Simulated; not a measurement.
# NaCl: stress in a strained cell, part 2 of 2

NaCl is deformed so: equal xx and yy strain of +2 %. What stress and forces result, by LAPW, PAW and all-electron datasets made for the crystal?

DFT PBEsol; a database cell (COD). «Crystal datasets» are all-electron PAW datasets made for this crystal. Earlier steps stand in the parts before.

### 5 Datasets made for this crystal

Input file input.yaml:

```yaml
crystal:
  lattice:
    - [2.9172, 0.0, 0.0]
    - [0.0, 2.9172, 0.0]
    - [0.0, 0.0, 2.86]
  atoms:
    - { symbol: Na, position: [0.0, 0.0, 0.0] }
    - { symbol: Cl, position: [0.5, 0.5, 0.5] }
kpoints:
  mp_grid: { grid: [9, 9, 9] }
scf:
  occupations: { method: fermi_dirac, width: 0.03 }
hamiltonian:
  xc: pbesol
  pseudopotentials: { kind: all_electron, datasets: crystal }
output:
  forces: true
  stress: true
  eigenvalues: true
  efg: { contact_densities: true }
```

Run with:

```sh
$ dft run input.yaml --threads 1 --pin off --max-ram 3072MiB --backend cpu --events-out ev --progress --plain --runs-dir out
```

What it wrote:

```text
hamiltonian.pseudopotentials.datasets: crystal makes datasets for this crystal and solves the spheres of its atoms anew in each pass: cutoff 280.0 eV, the density's 1120.0 eV; for an error of 0.50 meV an atom under PBE, 1.0 meV for the cell; an energy difference from a run of another recipe may be off by several times the error for the cell, under r2SCAN by more, where some 0.1 meV an atom stays at smaller errors; Na in spheres of 1.259 Å, 9 of its electrons in bands; Cl in spheres of 1.244 Å, 7 of its electrons in bands
Engine: dft
Pseudopotentials: kind: all_electron
Pseudopotential: Na, paw, valence charge 9, recommended cutoff 280 eV (normal), Koelling and Harmon's equation, gaussian nucleus
Pseudopotential: Cl, paw, valence charge 7, recommended cutoff 280 eV (normal), Koelling and Harmon's equation, gaussian nucleus
Functional definition: PBEsol
  exchange = pbesol_x
  correlation = pbesol_c
Crystal: 2 atoms, lattice volume = 24.339 Å³
Basis set: ecut = 280 eV, 251 PW (Γ), exchange–correlation on 32×32×32 points (8 copies of the dense FFT grid, shifted against one another)
Bands: 12, of which v1, the nominal top of the filled ones, is band 8 counted from 1 (7 counted from 0)
Symmetry: 16 space group operations
Space group: P4/mmm (ITA 123), of the structure as read, at distance tolerance 2.9e-5 Å
k-points: 75 of 729
Non-local potential: Na, projectors of the file, l = 0: 2, l = 1: 2
Non-local potential: Cl, projectors of the file, l = 0: 1, l = 1: 1, l = 2: 2
PAW form: soft (Blöchl's): semilocal exchange-correlation on the pseudo side does not see the compensation charge
PAW one-centre angular grid: Na, 110 points (default); XC on its mesh's 1989 points in the sphere
PAW one-centre angular grid: Cl, 110 points (default); XC on its mesh's 1947 points in the sphere
Initial density: superposition of atomic densities (neutral atoms: chi_scale 0, normalization atom)
Initial wavefunctions: pseudopotential atomic-orbital guess
Functional: x = pbesol(κ = 0.804, μ = 0.12345679012345678), c = pbesol(β = 0.046)
iter 1 solved again at ethr=4.08e-3 eV; its pass at ethr=1.00e-1 eV (dr2=6.53e-1 eV) is discarded
SCF iter   1: F=—  HF=-16950.905843 eV  |F-HF|=—  |Δ(HF+E_count)|=         —  Δρ=3.91e-2  dr2=6.40e-1  ethr=4.08e-3  ⟨swp⟩=2.6  Hψ=4863  notcnv=0
preconditioner: auto → none  [insulator: Δε(μ)=5.310 eV  Ē_g=22.745 eV  σ=0.030 eV  W_gap=1.00  n_scr=6 (ndim 8)  ℏωp=28.2 eV  f_vac=0.000  D(μ)=0.00/eV (n_scr^D=0)  ε∞_Penn≈2.5]
iter 2 solved again at ethr=1.89e-4 eV; its pass at ethr=4.00e-3 eV (dr2=3.03e-2 eV) is discarded
SCF iter   2: F=—  HF=-16950.626710 eV  |F-HF|=—  |Δ(HF+E_count)|=   2.79e-1  Δρ=1.12e-2  dr2=3.01e-2  ethr=1.89e-4  ⟨swp⟩=2.4  Hψ=4373  notcnv=0  defer=14
SCF iter   3: F=—  HF=-16950.621473 eV  |F-HF|=—  |Δ(HF+E_count)|=   5.24e-3  Δρ=3.40e-3  dr2=2.27e-3  ethr=1.88e-4  ⟨swp⟩=2.1  Hψ=1812  notcnv=0  defer=5
SCF iter   4: F=—  HF=-16950.622310 eV  |F-HF|=—  |Δ(HF+E_count)|=   8.37e-4  Δρ=7.75e-4  dr2=6.80e-5  ethr=1.42e-5  ⟨swp⟩=3.1  Hψ=2136  notcnv=0  defer=5
SCF iter   5: F=—  HF=-16950.622901 eV  |F-HF|=—  |Δ(HF+E_count)|=   5.91e-4  Δρ=2.42e-4  dr2=6.89e-6  ethr=4.25e-7  ⟨swp⟩=2.9  Hψ=2007  notcnv=0  defer=1
SCF iter   6: F=—  HF=-16950.622804 eV  |F-HF|=—  |Δ(HF+E_count)|=   9.72e-5  Δρ=7.97e-5  dr2=8.60e-7  ethr=4.30e-8  ⟨swp⟩=3.0  Hψ=2013  notcnv=0  defer=1
SCF iter   7: F=—  HF=-16950.622806 eV  |F-HF|=—  |Δ(HF+E_count)|=   2.52e-6  Δρ=4.91e-6  dr2=1.11e-9  ethr=5.38e-9  ⟨swp⟩=3.0  Hψ=2028  notcnv=0  defer=1
SCF iter   8: F=-16950.622806 eV  HF=-16950.622806 eV  |F-HF|=4.00e-10  |Δ(HF+E_count)|=  9.79e-10  Δρ=7.59e-7  dr2=7.84e-11  ethr=6.92e-12  ⟨swp⟩=3.0  Hψ=2108  notcnv=0  defer=1
SCF 1 converged in 8 iterations: F = -16950.622803 eV  dr2 = 7.84e-11
SCF converged after 8 iterations
Free energy (F): -16950.622803 eV
Harris-Foulkes:  -16950.622803 eV  (|F-HF|=4.00e-10)
Internal energy: -16950.622803 eV  (E = F + TS)
E sigma→0 (E₀):  -16950.622803 eV
Past the cutoff: the bands carry plane waves up to 1.75 times it, of which those up to 1.5 times it add -0.000139 eV an atom, each by itself; the spheres take 0.000079 eV an atom off the energy for waves past 1.75 times it
By the cutoff:   a pressure is off by up to 0.005 GPa (1.2 times the spheres' own share and the shells' term, over an atom's volume, and 0.004 GPa: a bound that held against runs at twice the plane waves)
Past the cutoffs: a stress includes 0.0027 GPa for waves and charges beyond them, in addition to the slope of what the spheres take
In the spheres:  the bands' charges fall short by 1.8e-6 e at most (sound up to 1e-3)
Fermi energy:    12.250598 eV
--- Per-component energies (eV) ---
  The terms above E_closure are by the made datasets' own strengths, without shells solved beside the bands.
--- Forces (eV/Å), atoms counted from 1 ---
  atom   1  Na    -0.00000000     0.00000000     0.00000000
  atom   2  Cl     0.00000000     0.00000000     0.00000000
  max |Σ_I F_I| component: 6.14e-30 eV/Å
--- Stress (GPa, compression-positive) ---
       48.854571       0.000000       0.000000
        0.000000      48.854571       0.000000
        0.000000       0.000000      53.618750
  P = ⅓ Tr σ = 50.4426 GPa (504.426 kbar)
--- PAW observables at the nuclei: V_zz in 10²¹ V/m², potentials from the cell's mean, atoms counted from 1 ---
  atom   1  Na V_zz =    +0.119544   η = 0.0000   by run symmetry: allowed
            electrostatic potential = -981.134279 V   contact ρ = 5880.073265 e/Å³
  atom   2  Cl V_zz =    -1.119954   η = 0.0000   by run symmetry: allowed
            electrostatic potential = -1778.341397 V   contact ρ = 24039.993668 e/Å³
--- Band table (eV; the first three rows and the last of 75) ---
  k-point 0: bands = ["-40.5539", "-12.5917", "-12.5917", "-12.5777", "-6.7188", "8.5930", "8.5930", "8.9370", "16.3996", "16.4781"]
  k-point 1: bands = ["-40.5510", "-12.6290", "-12.5875", "-12.5875", "-6.5617", "7.9672", "8.6490", "8.6490", "16.5941", "16.7026"]
  k-point 2: bands = ["-40.5437", "-12.7538", "-12.5767", "-12.5767", "-6.1382", "6.1105", "8.7965", "8.7965", "17.1607", "17.2489"]
  k-point 74: bands = ["-40.4950", "-12.7702", "-12.7436", "-12.7411", "-3.4775", "5.3297", "5.4597", "5.4892", "16.1486", "16.2320"]
```

It took 4.5 s on 1 thread of Arm Neoverse V2, shared host; peak memory 0.4 GiB.

Read from it: pressure 50.44 GPa; gap on the k mesh 4.46 eV (an odd mesh misses the zone boundary); Vzz Na1 0.12 (η = 0.00), Cl2 -1.12 (η = 0.00) (10²¹ V/m²).

### 6 Stress and forces compared

Stress (GPa, compression positive):

```
          method     xx     yy     zz    yz    xz    xy
            LAPW  48.85  48.85  53.62  0.00  0.00  0.00
             PAW  48.84  48.84  53.60  0.00  0.00  0.00
crystal datasets  48.85  48.85  53.62  0.00  0.00  0.00
```

| method | pressure (GPa) | gap on the k mesh (eV) | Vzz Na1 (10²¹ V/m²) | Vzz Cl2 (10²¹ V/m²) | SCF cycles, all passes |
| --- | --- | --- | --- | --- | --- |
| LAPW | 50.44 | 4.46 | – | – | 6 |
| PAW | 50.43 | 4.46 | 0.12 | -1.13 | 6 |
| crystal datasets | 50.44 | 4.46 | 0.12 | -1.12 | 8 |

### 7 What came out

What follows sums up all 2 parts.

| quantity | value |
| --- | --- |
| pressure | LAPW 50.44, PAW 50.43, crystal datasets 50.44 GPa |
| largest shear or deviatoric stress (LAPW) | 3.18 GPa |

In words: The largest part of the stress beyond the pressure is 3.18 GPa in size, in the zz component; the atoms are carried along and not relaxed. No run of the undeformed cell stands beside it, so the pressure holds what the given cell had before the change. Crystal datasets: stress within 0.01 GPa of LAPW.
